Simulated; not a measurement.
**BAs+ (quartet): the correlation ladder at distance B1–As2 = 1.968 Å, cc-pVDZ**

How much of the correlation energy of BAs+ (quartet) does each wave-function method recover here?

Program: an electronic-structure code, Gaussian basis. Level of theory: cc-pVDZ, core rule «outside noble gas», up to 15 orbitals frozen. These are calculated values, not measurements.

Plan: UHF; CCSD(T) on ROHF; CCSD(T) on UHF; BCCD(T) on ROHF; CISD; CCSDT(Q) on ROHF; CCSDT(Q) on UHF; CASSCF and MRCISD+Q, 5 electrons in 5 orbitals; CASSCF and NEVPT2, 5 electrons in 5 orbitals; CASSCF and MRCISD+Q, 7 electrons in 8 orbitals; CASSCF and NEVPT2, 7 electrons in 8 orbitals; Full CI.

19 further runs of the same task are left out: 14 that didn't finish, 5 set aside as unsound or not needed.

**1. The system**

The geometry derives from a PBE0/def2-TZVP stationary point (not a proven minimum). One bond is set to the value named and the two fragments are kept rigid. No spin-orbit coupling is included. The filled d shell of As may be among the frozen orbitals whatever the setting's name suggests; the logs give the count.

2 atoms, charge 1, spin multiplicity 4.

Atoms are counted from 1 here; the program's logs count them from 0.

Bond lengths: B1–As2 1.968 Å.

In the tables R marks a restricted open-shell determinant and U an unrestricted one; 'pair' is the active space of 5 electrons in 5 orbitals; 'valence' is the active space of 7 electrons in 8 orbitals; energies count from the table's Hartree-Fock row.

**2. UHF**

Contents of in.yaml:

```yaml
crystal:
  periodic: [false, false, false]
  atoms:
    - {symbol: B, position_ang: [0.000000, 0.000000, 0.000000]}
    - {symbol: As, position_ang: [0.000000, 0.000000, 1.967500]}
basis:
  gaussian: {orbitals: cc-pVDZ}
total_charge: 1
magnetization: {spin_polarized: true, initial_magnetization: 3}
hamiltonian: {xc: hf}
output: {orbitals: {seedname: orbitals}}
```

Command:

```bash
$ dft run in.yaml --threads 1 --pin off --events-out ev --progress --plain --max-ram 2393MiB
```

Log:

```text
Functional definition: HF
  name "HF"
  cite "Fock, Z. Phys. 61, 126 (1930) doi:10.1007/BF01340294"
  parent pbe
  exchange = exact_x
  correlation = 0
462 factors; integrals over basis functions are off by at most 9.0e-4 eV
mean field evaluation 1: about -61454.9700 eV, gradient 6.6e0 eV
mean field evaluation 2: about -61455.0174 eV, gradient 6.7e0 eV
mean field evaluation 4: about -61455.6880 eV, gradient 1.9e0 eV
mean field evaluation 8: about -61455.8323 eV, gradient 2.0e-1 eV
mean field evaluation 16: about -61455.8344 eV, gradient 1.7e-5 eV
mean field -61455.83443442 eV, -2258.4602592041 hartree, gradient 1.7e-5 eV, S^2 3.761713; 0 other end points of the search recorded, 0 dependent functions left out
reference -61455.83443442 eV, -2258.4602592041 hartree; 20, 17 occupied and 21, 24 virtual orbitals, 462 factors
Total energy: -61455.83443442 eV, -2258.4602592041 hartree
```

It took 0.51 s on 1 thread of Arm Neoverse V1, shared host.

From the report: ⟨S²⟩ of the determinant 3.762 (pure quartet: 3.75).

**3. CCSD(T) on ROHF**

Contents of in.yaml:

```yaml
crystal:
  periodic: [false, false, false]
  atoms:
    - {symbol: B, position_ang: [0.000000, 0.000000, 0.000000]}
    - {symbol: As, position_ang: [0.000000, 0.000000, 1.967500]}
basis:
  gaussian: {orbitals: cc-pVDZ}
total_charge: 1
magnetization: {spin_polarized: false, initial_magnetization: 3}
correlation: {method: ccsd_t, electrons: outside_noble_gas}
```

Launched as before.

Log, cut to the lines that bear on the results:

```text
Functional definition: HF
  name "HF"
  cite "Fock, Z. Phys. 61, 126 (1930) doi:10.1007/BF01340294"
  parent pbe
[...]
462 factors; integrals over basis functions are off by at most 9.0e-4 eV
[...]
mean field -61455.72508816 eV, -2258.4562408033 hartree, gradient 2.4e-6 eV, S^2 3.750000; 2 other end points of the search recorded, 0 dependent functions left out
[...]
determinant -61455.72508816 eV, -2258.4562408033 hartree, with singles and doubles -61459.33179491 eV, -2258.5887848316 hartree
determinant -61452.55373561 eV, -2258.3396957467 hartree, with singles and doubles -61455.62857560 eV, -2258.4526940323 hartree
determinant -61452.31221722 eV, -2258.3308201097 hartree, with singles and doubles -61456.13327404 eV, -2258.4712413578 hartree
15 core orbitals not correlated: weight in the atoms' cores, before any rotation towards them, 1.000 or more for the frozen orbitals, at most 0.000 for the correlated occupied ones
reference -61455.72508816 eV, -2258.4562408033 hartree; 5, 2 occupied and 21, 24 virtual orbitals, 462 factors
second order -2.78229342 eV of doubles, -0.05975755 eV of singles
cycle   1  -3.60752270 eV  change   -8.2e-4 eV  update   1.6e-3
[...]
cycle   7  -3.60938660 eV  change    1.9e-6 eV  update   5.2e-6
perturbative correction -0.16257399 eV, -0.0059744841 hartree
Total energy: -61459.49704876 eV, -2258.5948577985 hartree
```

Wall time 1.4 s (1 thread of Arm Neoverse V1, shared host).

From the report: correlation -3.7720 eV; T1 0.040; largest double amplitude 0.07.

**4. CCSD(T) on UHF**

in.yaml, as its differences from that of step 3:

```diff
@@ -8,3 +8,3 @@
 total_charge: 1
-magnetization: {spin_polarized: false, initial_magnetization: 3}
+magnetization: {spin_polarized: true, initial_magnetization: 3}
 correlation: {method: ccsd_t, electrons: outside_noble_gas}
```

The command is unchanged.

Log, cut to the lines that bear on the results:

```text
Functional definition: HF
  name "HF"
  cite "Fock, Z. Phys. 61, 126 (1930) doi:10.1007/BF01340294"
  parent pbe
[...]
462 factors; integrals over basis functions are off by at most 9.0e-4 eV
[...]
mean field -61455.83443442 eV, -2258.4602592041 hartree, gradient 2.3e-6 eV, S^2 3.761713; 2 other end points of the search recorded, 0 dependent functions left out
determinant -61455.83443442 eV, -2258.4602592041 hartree, with singles and doubles -61459.34503673 eV, -2258.5892714597 hartree
determinant -61452.80787471 eV, -2258.3490351864 hartree, with singles and doubles -61456.06285131 eV, -2258.4686533701 hartree
determinant -61452.68912710 eV, -2258.3446712921 hartree, with singles and doubles -61455.63581631 eV, -2258.4529601231 hartree
15 core orbitals not correlated: weight in the atoms' cores, before any rotation towards them, 1.000 or more for the frozen orbitals, at most 0.000 for the correlated occupied ones
reference -61455.83443442 eV, -2258.4602592041 hartree; 5, 2 occupied and 21, 24 virtual orbitals, 462 factors
second order -2.70742880 eV of doubles, -0.00000000 eV of singles
cycle   1  -3.51130505 eV  change   -7.0e-4 eV  update   1.4e-3
[...]
cycle   8  -3.51302877 eV  change    3.6e-6 eV  update   1.6e-6
perturbative correction -0.15727145 eV, -0.0057796194 hartree
Total energy: -61459.50473464 eV, -2258.5951402494 hartree
```

Run time: 1.5 s. Hardware: 1 thread of Arm Neoverse V1, shared host.

From the report: ⟨S²⟩ of the determinant 3.762 (pure quartet: 3.75); correlation -3.6703 eV; T1 0.038; largest double amplitude 0.07.

**5. BCCD(T) on ROHF**

in.yaml, as its differences from that of step 4:

```diff
@@ -8,3 +8,3 @@
 total_charge: 1
-magnetization: {spin_polarized: true, initial_magnetization: 3}
-correlation: {method: ccsd_t, electrons: outside_noble_gas}
+magnetization: {spin_polarized: false, initial_magnetization: 3}
+correlation: {method: bccd_t, electrons: outside_noble_gas}
```

Launched as before.

Log, cut to the lines that bear on the results:

```text
Functional definition: HF
  name "HF"
  cite "Fock, Z. Phys. 61, 126 (1930) doi:10.1007/BF01340294"
  parent pbe
[...]
462 factors; integrals over basis functions are off by at most 9.0e-4 eV
[...]
mean field -61455.72508816 eV, -2258.4562408033 hartree, gradient 2.4e-6 eV, S^2 3.750000; 2 other end points of the search recorded, 0 dependent functions left out
[...]
determinant -61455.72508816 eV, -2258.4562408033 hartree, with singles and doubles -61459.33179491 eV, -2258.5887848316 hartree
determinant -61452.55373561 eV, -2258.3396957467 hartree, with singles and doubles -61455.62857560 eV, -2258.4526940323 hartree
determinant -61452.31221722 eV, -2258.3308201097 hartree, with singles and doubles -61456.13327404 eV, -2258.4712413578 hartree
15 core orbitals not correlated: weight in the atoms' cores, before any rotation towards them, 1.000 or more for the frozen orbitals, at most 0.000 for the correlated occupied ones
reference -61455.72508816 eV, -2258.4562408033 hartree; 5, 2 occupied and 21, 24 virtual orbitals, 462 factors
second order -2.78229342 eV of doubles, -0.05975755 eV of singles
cycle   1  -3.60158177 eV  change    5.1e-3 eV  update   2.0e-2
[...]
cycle   9  -3.59685174 eV  change    6.3e-6 eV  update   8.2e-6
perturbative correction -0.17134424 eV, -0.0062967848 hartree
Total energy: -61459.49328415 eV, -2258.5947194516 hartree
```

Run time: 1.6 s. Hardware: 1 thread of Arm Neoverse V1, shared host.

From the report: correlation -3.7682 eV; largest double amplitude 0.07.

**6. CISD**

in.yaml, as its differences from that of step 5:

```diff
@@ -9,2 +9,2 @@
 magnetization: {spin_polarized: false, initial_magnetization: 3}
-correlation: {method: bccd_t, electrons: outside_noble_gas}
+correlation: {active_space: {ras: {orbitals: [2, 3, 21], electrons: 7, max_holes: 2, max_particles: 2}, fixed_orbitals: true}}
```

Same command.

Log:

```text
Functional definition: HF
  name "HF"
  cite "Fock, Z. Phys. 61, 126 (1930) doi:10.1007/BF01340294"
  parent pbe
  exchange = exact_x
  correlation = 0
462 factors; integrals over basis functions are off by at most 9.0e-4 eV
mean field evaluation 1: about -61455.0258 eV, gradient 5.9e0 eV
mean field evaluation 2: about -61455.0733 eV, gradient 6.0e0 eV
mean field evaluation 4: about -61455.6309 eV, gradient 1.6e0 eV
mean field evaluation 8: about -61455.7223 eV, gradient 3.1e-1 eV
mean field evaluation 16: about -61455.7251 eV, gradient 2.4e-6 eV
mean field -61455.72508816 eV, -2258.4562408033 hartree, gradient 2.4e-6 eV, S^2 3.750000; 0 other end points of the search recorded, 0 dependent functions left out
reference -61455.72508816 eV, -2258.4562408033 hartree; 20, 17 occupied and 21, 24 virtual orbitals, 462 factors
state -61459.23058228 eV, -2258.5850653362 hartree
Total energy: -61459.23058228 eV, -2258.5850653362 hartree
```

Wall time 1.3 s (1 thread of Arm Neoverse V1, shared host).

From the report: 6,478 determinants.

**7. CCSDT(Q) on ROHF**

in.yaml, as its differences from that of step 6:

```diff
@@ -9,2 +9,2 @@
 magnetization: {spin_polarized: false, initial_magnetization: 3}
-correlation: {active_space: {ras: {orbitals: [2, 3, 21], electrons: 7, max_holes: 2, max_particles: 2}, fixed_orbitals: true}}
+correlation: {method: ccsdt_q, electrons: outside_noble_gas}
```

Launched as before.

Log, cut to the lines that bear on the results:

```text
Functional definition: HF
  name "HF"
  cite "Fock, Z. Phys. 61, 126 (1930) doi:10.1007/BF01340294"
  parent pbe
[...]
766 factors; integrals over basis functions are off by at most 9.5e-8 eV
[...]
mean field -61455.72513122 eV, -2258.4562423855 hartree, gradient 2.0e-6 eV, S^2 3.750000; 2 other end points of the search recorded, 0 dependent functions left out
determinant -61455.72513122 eV, -2258.4562423855 hartree, with singles and doubles -61459.33183272 eV, -2258.5887862212 hartree
determinant -61452.55377776 eV, -2258.3396972958 hartree, with singles and doubles -61455.62862053 eV, -2258.4526956834 hartree
determinant -61452.31226917 eV, -2258.3308220188 hartree, with singles and doubles -61456.13336501 eV, -2258.4712447007 hartree
15 core orbitals not correlated: weight in the atoms' cores, before any rotation towards them, 1.000 or more for the frozen orbitals, at most 0.000 for the correlated occupied ones
reference -61455.72513122 eV, -2258.4562423855 hartree; 5, 2 occupied and 21, 24 virtual orbitals, 766 factors
second order -2.78228863 eV of doubles, -0.05975717 eV of singles
cycle   1  -3.31680413 eV  change   -4.7e-1 eV  update   8.7e-2
[...]
cycle  16  -3.81360545 eV  change    6.5e-8 eV  update   4.6e-7
perturbative correction -0.00951423 eV, -0.0003496415 hartree
Total energy: -61459.54825090 eV, -2258.5967394425 hartree
```

Run time: 4.9 s. Hardware: 1 thread of Arm Neoverse V1, shared host.

From the report: correlation -3.8231 eV; T1 0.042; largest double amplitude 0.08.

**8. CCSDT(Q) on UHF**

in.yaml, as its differences from that of step 7:

```diff
@@ -8,3 +8,3 @@
 total_charge: 1
-magnetization: {spin_polarized: false, initial_magnetization: 3}
+magnetization: {spin_polarized: true, initial_magnetization: 3}
 correlation: {method: ccsdt_q, electrons: outside_noble_gas}
```

Launched as before.

Log, cut to the lines that bear on the results:

```text
Functional definition: HF
  name "HF"
  cite "Fock, Z. Phys. 61, 126 (1930) doi:10.1007/BF01340294"
  parent pbe
[...]
766 factors; integrals over basis functions are off by at most 9.5e-8 eV
[...]
mean field -61455.83447697 eV, -2258.4602607680 hartree, gradient 4.2e-6 eV, S^2 3.761713; 2 other end points of the search recorded, 0 dependent functions left out
determinant -61455.83447697 eV, -2258.4602607680 hartree, with singles and doubles -61459.34507459 eV, -2258.5892728508 hartree
determinant -61452.80792422 eV, -2258.3490370057 hartree, with singles and doubles -61456.06290577 eV, -2258.4686553714 hartree
determinant -61452.68916978 eV, -2258.3446728605 hartree, with singles and doubles -61455.63585132 eV, -2258.4529614097 hartree
15 core orbitals not correlated: weight in the atoms' cores, before any rotation towards them, 1.000 or more for the frozen orbitals, at most 0.000 for the correlated occupied ones
reference -61455.83447697 eV, -2258.4602607680 hartree; 5, 2 occupied and 21, 24 virtual orbitals, 766 factors
second order -2.70742420 eV of doubles, -0.00000000 eV of singles
cycle   1  -3.19558295 eV  change   -4.9e-1 eV  update   8.9e-2
[...]
cycle  16  -3.71235000 eV  change    2.6e-7 eV  update   5.0e-7
perturbative correction -0.01119424 eV, -0.0004113807 hartree
Total energy: -61459.55802121 eV, -2258.5970984947 hartree
```

It took 4.8 s on 1 thread of Arm Neoverse V1, shared host.

From the report: ⟨S²⟩ of the determinant 3.762 (pure quartet: 3.75); correlation -3.7235 eV; T1 0.040; largest double amplitude 0.08.

(Part 1 of 2 ends here.)
